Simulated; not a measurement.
# C2H4OSTe: single points with varied inputs

Aim: run C2H4OSTe under a spread of inputs, and see what each costs and gives.

Computed with an electronic-structure code, Gaussian basis. Level: the settings change from run to run.

### 1 The relaxed structure

An earlier PBE0-D4 in a triple-zeta def2 set relaxation fixed the geometry. Te takes a core potential in def2 sets; no spin-orbit term is included.

9 atoms, charge 0, spin multiplicity 1.

Atoms are counted from 1 here; the program's logs count them from 0.

Bond lengths: O1–C2 1.192 Å, C2–Te3 2.138 Å, C2–H6 1.106 Å, Te3–C4 2.133 Å, C4–S5 1.802 Å, C4–H7 1.088 Å, C4–H8 1.091 Å, S5–H9 1.347 Å. Angles: O1–C2–Te3 124.3°, O1–C2–H6 123.0°, Te3–C2–H6 112.7°, C2–Te3–C4 91.7°, Te3–C4–S5 109.6°, Te3–C4–H7 107.7°, Te3–C4–H8 103.9°, S5–C4–H7 112.1°, S5–C4–H8 112.0°, H7–C4–H8 111.1°, C4–S5–H9 96.8°.

### 2 r2SCAN50/def2-TZVPP

This run has D3(BJ) dispersion.

Contents of in.yaml:

```yaml
crystal:
  periodic: [false, false, false]
  atoms:
    - {symbol: O, position_ang: [0.619199, 1.942191, 0.702771]}
    - {symbol: C, position_ang: [0.175168, 1.306918, 1.608184]}
    - {symbol: Te, position_ang: [-0.347587, -0.762120, 1.484707]}
    - {symbol: C, position_ang: [0.169932, -0.835654, -0.583240]}
    - {symbol: S, position_ang: [-1.330498, -0.863693, -1.580505]}
    - {symbol: H, position_ang: [-0.005396, 1.734100, 2.612636]}
    - {symbol: H, position_ang: [0.782118, -1.721089, -0.739744]}
    - {symbol: H, position_ang: [0.749484, 0.075338, -0.740738]}
    - {symbol: H, position_ang: [-0.723921, -0.922291, -2.781270]}
basis:
  gaussian: {orbitals: def2-TZVPP}
hamiltonian: {xc: {name: r2SCAN50}, dispersion: d3bj}
output: {forces: true}
```

On the command line:

```bash
dft run in.yaml --threads 4 --pin off --events-out ev --progress --plain --max-ram 10444MiB
```

The program printed, cut to the lines that bear on the results:

```text
Warning: the engine holds no damping parameters fitted to this dispersion correction and functional, so the run takes those fitted to r2scan50 beside the three-body term, which d3bj leaves out (hamiltonian.dispersion, under Limitations)
Functional definition: r2SCAN50
  name "r2SCAN50"
  cite "Bursch, Neugebauer, Ehlert & Grimme, J. Chem. Phys. 156, 134105 (2022) doi:10.1063/5.0086040"
  cite "Furness, Kaplan, Ning, Perdew & Sun, J. Phys. Chem. Lett. 11, 8208 (2020) doi:10.1021/acs.jpclett.0c02405"
  cite "Furness, Kaplan, Ning, Perdew & Sun, J. Phys. Chem. Lett. 11, 9248 (2020) doi:10.1021/acs.jpclett.0c03077"
  parent r2scan
[...]
1695 factors; their error is unknown
[...]
mean field -22313.16277455 eV, -819.9936075598 hartree, gradient 5.0e-5 eV, S^2 0.000000; 0 other end points of the search recorded, 0 dependent functions left out
[...]
reference -22313.16278130 eV, -819.9936078077 hartree; 32, 32 occupied and 209, 209 virtual orbitals, 1695 factors
Total energy: -22313.26092115 eV, -819.9972143808 hartree
Atom 0 at     0.619199     1.942191     0.702771 Å, force    -0.513428    -0.760429     1.031488 eV/Å
Atom 1 at     0.175168     1.306918     1.608184 Å, force     0.334319     0.508117    -0.653565 eV/Å
Atom 2 at    -0.347587    -0.762120     1.484707 Å, force     0.175394     0.340784    -0.300342 eV/Å
Atom 3 at     0.169932    -0.835654    -0.583240 Å, force     0.074092     0.012779     0.023588 eV/Å
Atom 4 at    -1.330498    -0.863693    -1.580505 Å, force     0.435074    -0.013501    -0.164443 eV/Å
Atom 5 at    -0.005396     1.734100     2.612636 Å, force     0.077658    -0.093641    -0.353061 eV/Å
Atom 6 at     0.782118    -1.721089    -0.739744 Å, force    -0.211746     0.291229     0.042450 eV/Å
Atom 7 at     0.749484     0.075338    -0.740738 Å, force    -0.200324    -0.301697     0.050332 eV/Å
Atom 8 at    -0.723921    -0.922291    -2.781270 Å, force    -0.171040     0.016359     0.323554 eV/Å
Dipole moment:     0.171807    -0.220352     0.192324 e Å
```

Run time: 3.4 s. Hardware: 4 threads of Intel Xeon 6975P-C, shared host; peak memory 0.8 GiB.

Largest force 1.381 eV/Å, dipole 1.63 D.

### 3 r2SCAN/def2-TZVPD

Options: charge +1, multiplicity 2, restricted open-shell orbitals, D3(BJ) with three-body dispersion, high accuracy, the search for lower states set to off.

in.yaml: that of step 2 with these lines changed.

```diff
@@ -13,4 +13,7 @@
 basis:
-  gaussian: {orbitals: def2-TZVPP}
-hamiltonian: {xc: {name: r2SCAN50}, dispersion: d3bj}
-output: {forces: true}
+  gaussian: {orbitals: def2-TZVPD}
+total_charge: 1
+magnetization: {spin_polarized: false, initial_magnetization: 1}
+hamiltonian: {xc: {name: r2SCAN}, dispersion: d3bjatm}
+accuracy: high
+scf: {lower_state_search: off}
```

Launched as before.

The program printed, cut to the lines that bear on the results:

```text
Functional definition: r2SCAN
  name "r2SCAN"
  cite "Furness, Kaplan, Ning, Perdew & Sun, J. Phys. Chem. Lett. 11, 8208 (2020) doi:10.1021/acs.jpclett.0c02405"
  cite "Furness, Kaplan, Ning, Perdew & Sun, J. Phys. Chem. Lett. 11, 9248 (2020) doi:10.1021/acs.jpclett.0c03077"
  parent r2scan
[...]
4378 factors; integrals over basis functions are off by at most 3.9e-9 eV
[...]
mean field -22307.67266871 eV, -819.7918498916 hartree, gradient 4.1e-8 eV, S^2 0.750000; 0 other end points of the search recorded, 0 dependent functions left out
reference -22307.67267409 eV, -819.7918500893 hartree; 32, 31 occupied and 223, 224 virtual orbitals, 4378 factors
Total energy: -22307.74412993 eV, -819.7944760428 hartree
Checks for a lower state left out: stability, starts, cluster_reference, orbital_swaps, neighbouring_geometries, increment
```

Run time: 13 s. Hardware: 4 threads of Intel Xeon 6975P-C, shared host; peak memory 1.5 GiB.

### 4 wPBEh/def2-mTZVP

in.yaml: that of step 3 with these lines changed.

```diff
@@ -13,7 +13,3 @@
 basis:
-  gaussian: {orbitals: def2-TZVPD}
-total_charge: 1
-magnetization: {spin_polarized: false, initial_magnetization: 1}
-hamiltonian: {xc: {name: r2SCAN}, dispersion: d3bjatm}
-accuracy: high
-scf: {lower_state_search: off}
+  gaussian: {orbitals: def2-mTZVP}
+hamiltonian: {xc: {name: wPBEh}}
```

The command is unchanged.

The program printed, cut to the lines that bear on the results:

```text
Functional definition: wPBEh
  name "wPBEh"
  cite "Heyd, Scuseria & Ernzerhof, J. Chem. Phys. 118, 8207 (2003) doi:10.1063/1.1564060"
  cite "Krukau, Vydrov, Izmaylov & Scuseria, J. Chem. Phys. 125, 224106 (2006) doi:10.1063/1.2404663"
  cite "Heyd & Scuseria, J. Chem. Phys. 120, 7274 (2004) doi:10.1063/1.1668634"
  cite "Ernzerhof & Perdew, J. Chem. Phys. 109, 3313 (1998) doi:10.1063/1.476928"
  cite "Perdew, Burke & Ernzerhof, Phys. Rev. Lett. 77, 3865 (1996) doi:10.1103/PhysRevLett.77.3865"
  parent pbe
[...]
1374 factors; their error is unknown
118 factors; integrals over basis functions are off by at most 3.4e-7 eV
[...]
mean field -22308.16754746 eV, -819.8100363501 hartree, gradient 6.1e-5 eV, S^2 0.000000; 0 other end points of the search recorded, 0 dependent functions left out
reference -22308.16758684 eV, -819.8100377973 hartree; 32, 32 occupied and 100, 100 virtual orbitals, 1374 factors
Total energy: -22308.16758684 eV, -819.8100377973 hartree
```

Run time: 0.85 s. Hardware: 4 threads of Intel Xeon 6975P-C, shared host.

### 5 SVWN5/def2-mTZVP

This run has multiplicity 3, finite nuclei.

in.yaml: that of step 4 with these lines changed.

```diff
@@ -13,3 +13,4 @@
 basis:
-  gaussian: {orbitals: def2-mTZVP}
-hamiltonian: {xc: {name: wPBEh}}
+  gaussian: {orbitals: def2-mTZVP, nuclear_model: gaussian}
+magnetization: {spin_polarized: true, initial_magnetization: 2}
+hamiltonian: {xc: {name: SVWN5}}
```

The command is unchanged.

The program printed, cut to the lines that bear on the results:

```text
Functional definition: SVWN5
  name "SVWN5"
  cite "Dirac, Proc. Camb. Phil. Soc. 26, 376 (1930) doi:10.1017/S0305004100016108"
  cite "Slater, Phys. Rev. 81, 385 (1951) doi:10.1103/PhysRev.81.385"
  cite "Vosko, Wilk & Nusair, Can. J. Phys. 58, 1200 (1980) doi:10.1139/p80-159"
[...]
1282 factors; their error is unknown
[...]
mean field -22230.50639155 eV, -816.9560415110 hartree, gradient 1.2e-5 eV, S^2 2.001609; 20 other end points of the search recorded, 0 dependent functions left out
reference -22230.50642891 eV, -816.9560428841 hartree; 33, 31 occupied and 99, 101 virtual orbitals, 1282 factors
Total energy: -22230.50642891 eV, -816.9560428841 hartree
```

Wall time 4.4 s (4 threads of Intel Xeon 6975P-C, shared host).

⟨S²⟩ 2.002.

### 6 PBEsol/def2-SVP

Options: unrestricted orbitals, atoms shaken by 0.15 Å, the search for lower states set to full.

Contents of in.yaml:

```yaml
crystal:
  periodic: [false, false, false]
  atoms:
    - {symbol: O, position_ang: [0.776342, 1.898362, 0.782306]}
    - {symbol: C, position_ang: [0.128427, 1.138796, 1.585177]}
    - {symbol: Te, position_ang: [-0.400007, -0.683131, 1.409229]}
    - {symbol: C, position_ang: [0.317360, -0.829358, -0.662329]}
    - {symbol: S, position_ang: [-1.105244, -0.917892, -1.762199]}
    - {symbol: H, position_ang: [0.068441, 1.807544, 2.625895]}
    - {symbol: H, position_ang: [0.862735, -1.664381, -0.516650]}
    - {symbol: H, position_ang: [0.898940, 0.050950, -0.884901]}
    - {symbol: H, position_ang: [-0.644294, -0.775731, -2.935532]}
basis:
  gaussian: {orbitals: def2-SVP}
magnetization: {spin_polarized: true, initial_magnetization: 0}
hamiltonian: {xc: {name: PBEsol}}
scf: {lower_state_search: full}
output: {forces: true}
```

Same command.

The program printed, cut to the lines that bear on the results:

```text
Functional definition: PBEsol
  name "PBEsol"
  cite "Perdew et al., Phys. Rev. Lett. 100, 136406 (2008) doi:10.1103/PhysRevLett.100.136406"
  cite "Perdew, Burke & Ernzerhof, Phys. Rev. Lett. 77, 3865 (1996) doi:10.1103/PhysRevLett.77.3865"
  parent pbesol
[...]
1216 factors; their error is unknown
[...]
mean field -22255.78578925 eV, -817.8850422416 hartree, gradient 2.1e-5 eV, S^2 0.000000; 1 other end points of the search recorded, 0 dependent functions left out
[...]
reference -22255.78582015 eV, -817.8850433771 hartree; 32, 32 occupied and 74, 74 virtual orbitals, 1216 factors
Total energy: -22255.78582015 eV, -817.8850433771 hartree
Atom 0 at     0.776342     1.898362     0.782306 Å, force    -1.868566    -2.777865     0.938218 eV/Å
Atom 1 at     0.128427     1.138796     1.585177 Å, force     4.049992     9.233730     0.575826 eV/Å
Atom 2 at    -0.400007    -0.683131     1.409229 Å, force    -1.432852    -3.888846    -0.611997 eV/Å
Atom 3 at     0.317360    -0.829358    -0.662329 Å, force    -2.797125     2.689739    -0.190946 eV/Å
Atom 4 at    -1.105244    -0.917892    -1.762199 Å, force    -2.127216    -0.708419     3.002132 eV/Å
Atom 5 at     0.068441     1.807544     2.625895 Å, force    -0.776935    -2.254782    -1.204091 eV/Å
Atom 6 at     0.862735    -1.664381    -0.516650 Å, force     2.442479    -3.699056    -0.139230 eV/Å
Atom 7 at     0.898940     0.050950    -0.884901 Å, force     0.753178     1.005455     0.272736 eV/Å
Atom 8 at    -0.644294    -0.775731    -2.935532 Å, force     1.757046     0.400043    -2.642648 eV/Å
Dipole moment:     0.067305    -0.420594     0.072848 e Å
```

It took 1.1 s on 4 threads of Intel Xeon 6975P-C, shared host.

Largest force 10.099 eV/Å, dipole 2.08 D, ⟨S²⟩ 0.000.

### 7 SVWN5/STO-3G

This run has high accuracy, the search for lower states set to light.

Contents of in.yaml:

```yaml
crystal:
  periodic: [false, false, false]
  atoms:
    - {symbol: O, position_ang: [0.619199, 1.942191, 0.702771]}
    - {symbol: C, position_ang: [0.175168, 1.306918, 1.608184]}
    - {symbol: Te, position_ang: [-0.347587, -0.762120, 1.484707]}
    - {symbol: C, position_ang: [0.169932, -0.835654, -0.583240]}
    - {symbol: S, position_ang: [-1.330498, -0.863693, -1.580505]}
    - {symbol: H, position_ang: [-0.005396, 1.734100, 2.612636]}
    - {symbol: H, position_ang: [0.782118, -1.721089, -0.739744]}
    - {symbol: H, position_ang: [0.749484, 0.075338, -0.740738]}
    - {symbol: H, position_ang: [-0.723921, -0.922291, -2.781270]}
basis:
  gaussian: {orbitals: STO-3G}
hamiltonian: {xc: {name: SVWN5}}
accuracy: high
scf: {lower_state_search: light}
output: {forces: true}
```

Same command.

The program printed, cut to the lines that bear on the results:

```text
Functional definition: SVWN5
  name "SVWN5"
  cite "Dirac, Proc. Camb. Phil. Soc. 26, 376 (1930) doi:10.1017/S0305004100016108"
  cite "Slater, Phys. Rev. 81, 385 (1951) doi:10.1103/PhysRev.81.385"
  cite "Vosko, Wilk & Nusair, Can. J. Phys. 58, 1200 (1980) doi:10.1139/p80-159"
[...]
962 factors; integrals over basis functions are off by at most 9.4e-9 eV
[...]
mean field -192824.62964856 eV, -7086.1744383562 hartree, gradient 4.9e-8 eV, S^2 0.000000; 0 other end points of the search recorded, 0 dependent functions left out
[...]
reference -192824.62965086 eV, -7086.1744384407 hartree; 46, 46 occupied and 9, 9 virtual orbitals, 962 factors
Total energy: -192824.62965086 eV, -7086.1744384407 hartree
Atom 0 at     0.619199     1.942191     0.702771 Å, force     2.218484     3.069203    -4.559970 eV/Å
Atom 1 at     0.175168     1.306918     1.608184 Å, force    -1.796111    -2.744443     3.534603 eV/Å
Atom 2 at    -0.347587    -0.762120     1.484707 Å, force    -0.244060    -0.688518     0.479036 eV/Å
Atom 3 at     0.169932    -0.835654    -0.583240 Å, force    -0.662087     0.058461     0.343022 eV/Å
Atom 4 at    -1.330498    -0.863693    -1.580505 Å, force    -0.916049     0.015508     0.341848 eV/Å
Atom 5 at    -0.005396     1.734100     2.612636 Å, force    -0.185497     0.109629     0.724636 eV/Å
Atom 6 at     0.782118    -1.721089    -0.739744 Å, force     0.518872    -0.339188    -0.181924 eV/Å
Atom 7 at     0.749484     0.075338    -0.740738 Å, force     0.521793     0.548128    -0.140584 eV/Å
Atom 8 at    -0.723921    -0.922291    -2.781270 Å, force     0.544655    -0.028779    -0.540667 eV/Å
Dipole moment:     0.232482     0.053488    -0.112221 e Å
```

It took 0.8 s on 4 threads of Intel Xeon 6975P-C, shared host.

Largest force 5.927 eV/Å, dipole 1.27 D.

### 8 BLYP/def2-SVPD

Set apart from the defaults: atoms shaken by 0.15 Å, a grid of angular degree 47.

Contents of in.yaml:

```yaml
crystal:
  periodic: [false, false, false]
  atoms:
    - {symbol: O, position_ang: [0.476946, 1.894498, 0.940941]}
    - {symbol: C, position_ang: [0.394422, 1.484829, 1.809188]}
    - {symbol: Te, position_ang: [-0.587012, -1.088754, 1.585144]}
    - {symbol: C, position_ang: [0.215910, -1.023928, -0.737444]}
    - {symbol: S, position_ang: [-1.405223, -1.074811, -1.554052]}
    - {symbol: H, position_ang: [-0.202400, 1.545244, 2.719503]}
    - {symbol: H, position_ang: [0.661135, -1.897362, -0.630606]}
    - {symbol: H, position_ang: [0.654643, 0.134781, -0.879682]}
    - {symbol: H, position_ang: [-0.936142, -0.584127, -2.885617]}
basis:
  gaussian: {orbitals: def2-SVPD, final_grid: {core_spheres: 20, valence_spheres: 16, degree: 47}}
hamiltonian: {xc: {name: BLYP}}
```

Launched as before.

The program printed:

```text
Functional definition: BLYP
  name "BLYP"
  cite "Becke, Phys. Rev. A 38, 3098 (1988) doi:10.1103/PhysRevA.38.3098"
  cite "Lee, Yang & Parr, Phys. Rev. B 37, 785 (1988) doi:10.1103/PhysRevB.37.785"
  parameter beta = 0.0042
  parameter a = 0.04918
  parameter b = 0.132
  parameter c = 0.2533
  parameter d = 0.349
  exchange = b88_x(beta = beta)
  correlation = lyp_c(a = a, b = b, c = c, d = d)
1429 factors; their error is unknown
mean field evaluation 1: about -22285.2720 eV, gradient 7.7e1 eV
mean field evaluation 2: about -22233.1644 eV, gradient 1.5e2 eV
mean field evaluation 4: about -22298.2624 eV, gradient 1.8e1 eV
mean field evaluation 8: about -22298.9160 eV, gradient 5.1e-1 eV
mean field evaluation 16: about -22298.8742 eV, gradient 1.7e-4 eV
mean field -22298.87420013 eV, -819.4685121352 hartree, gradient 5.2e-5 eV, S^2 0.000000; 1 other end points of the search recorded, 0 dependent functions left out
reference -22298.87460999 eV, -819.4685271969 hartree; 32, 32 occupied and 125, 125 virtual orbitals, 1429 factors
Total energy: -22298.87460999 eV, -819.4685271969 hartree
```

Wall time 1.6 s (4 threads of Intel Xeon 6975P-C, shared host).

### 9 wB97/def2-SVPD

Contents of in.yaml:

```yaml
crystal:
  periodic: [false, false, false]
  atoms:
    - {symbol: O, position_ang: [0.619199, 1.942191, 0.702771]}
    - {symbol: C, position_ang: [0.175168, 1.306918, 1.608184]}
    - {symbol: Te, position_ang: [-0.347587, -0.762120, 1.484707]}
    - {symbol: C, position_ang: [0.169932, -0.835654, -0.583240]}
    - {symbol: S, position_ang: [-1.330498, -0.863693, -1.580505]}
    - {symbol: H, position_ang: [-0.005396, 1.734100, 2.612636]}
    - {symbol: H, position_ang: [0.782118, -1.721089, -0.739744]}
    - {symbol: H, position_ang: [0.749484, 0.075338, -0.740738]}
    - {symbol: H, position_ang: [-0.723921, -0.922291, -2.781270]}
basis:
  gaussian: {orbitals: def2-SVPD}
hamiltonian: {xc: {name: wB97}}
output: {forces: true}
```

The command is unchanged.

The program printed, cut to the lines that bear on the results:

```text
Functional definition: wB97
  name "wB97"
  cite "Chai & Head-Gordon, J. Chem. Phys. 128, 084106 (2008) doi:10.1063/1.2834918"
  cite "Becke, J. Chem. Phys. 107, 8554 (1997) doi:10.1063/1.475007"
[...]
  # The coefficients of nought are those of the uniform gas.
[...]
      + integral(e_c_pw_opposite_spin*poly(b97_u_opposite, 1, cos1, cos2, cos3, cos4))
1429 factors; their error is unknown
677 factors; integrals over basis functions are off by at most 3.4e-5 eV
[...]
mean field -22307.95820991 eV, -819.8023433370 hartree, gradient 5.0e-5 eV, S^2 0.000000; 0 other end points of the search recorded, 0 dependent functions left out
[...]
reference -22307.95819133 eV, -819.8023426542 hartree; 32, 32 occupied and 125, 125 virtual orbitals, 1429 factors
Total energy: -22307.95819133 eV, -819.8023426542 hartree
Atom 0 at     0.619199     1.942191     0.702771 Å, force     0.232427     0.316617    -0.484584 eV/Å
Atom 1 at     0.175168     1.306918     1.608184 Å, force    -0.230381    -0.498984     0.293521 eV/Å
Atom 2 at    -0.347587    -0.762120     1.484707 Å, force     0.026401     0.010034     0.083191 eV/Å
Atom 3 at     0.169932    -0.835654    -0.583240 Å, force    -0.412095    -0.015323     0.294380 eV/Å
Atom 4 at    -1.330498    -0.863693    -1.580505 Å, force     0.012620     0.000316    -0.150509 eV/Å
Atom 5 at    -0.005396     1.734100     2.612636 Å, force    -0.024517     0.187732     0.255554 eV/Å
Atom 6 at     0.782118    -1.721089    -0.739744 Å, force     0.223038    -0.270697    -0.126822 eV/Å
Atom 7 at     0.749484     0.075338    -0.740738 Å, force     0.209638     0.267141    -0.149327 eV/Å
Atom 8 at    -0.723921    -0.922291    -2.781270 Å, force    -0.037131     0.003164    -0.015405 eV/Å
Dipole moment:     0.174109    -0.220614     0.197520 e Å
```

Run time: 2.7 s. Hardware: 4 threads of Intel Xeon 6975P-C, shared host.

Largest force 0.624 eV/Å, dipole 1.65 D.

### 10 All runs side by side

```tsv
level	charge	multiplicity	geometry	functions	energy (eV)	time
r2SCAN50/def2-TZVPP	0	1	relaxed	241	-22313.261	3.4 s
r2SCAN/def2-TZVPD	1	2	relaxed	255	-22307.744	13 s
wPBEh/def2-mTZVP	0	1	relaxed	132	-22308.168	0.85 s
SVWN5/def2-mTZVP	0	3	relaxed	132	-22230.506	4.4 s
PBEsol/def2-SVP	0	1	shaken	106	-22255.786	1.1 s
SVWN5/STO-3G	0	1	relaxed	55	-192824.630	0.8 s
BLYP/def2-SVPD	0	1	shaken	157	-22298.875	1.6 s
wB97/def2-SVPD	0	1	relaxed	157	-22307.958	2.7 s
```

### 11 What came out

```
                                         quantity                    value
                                             runs                        8
                                         quickest      SVWN5/STO-3G, 0.8 s
                                          slowest  r2SCAN/def2-TZVPD, 13 s
spread of total energies, same state and geometry              170516.7 eV
                  dipole, same state and geometry           1.27 to 1.65 D
```

What this shows: Run time spans a factor of 16, from SVWN5/STO-3G to r2SCAN/def2-TZVPD. The jobs differ in tasks and options as well as level. The totals spread over 170517 eV; they can't be compared across methods or bases. At the PBE0-D4/def2-TZVP geometry and in the same state, the sound runs without point charges leave forces up to 5.93 eV/Å (SVWN5/STO-3G), against 10.1 eV/Å where the atoms were moved. At that geometry and state the dipole changes by 30 % between the lowest and highest value.
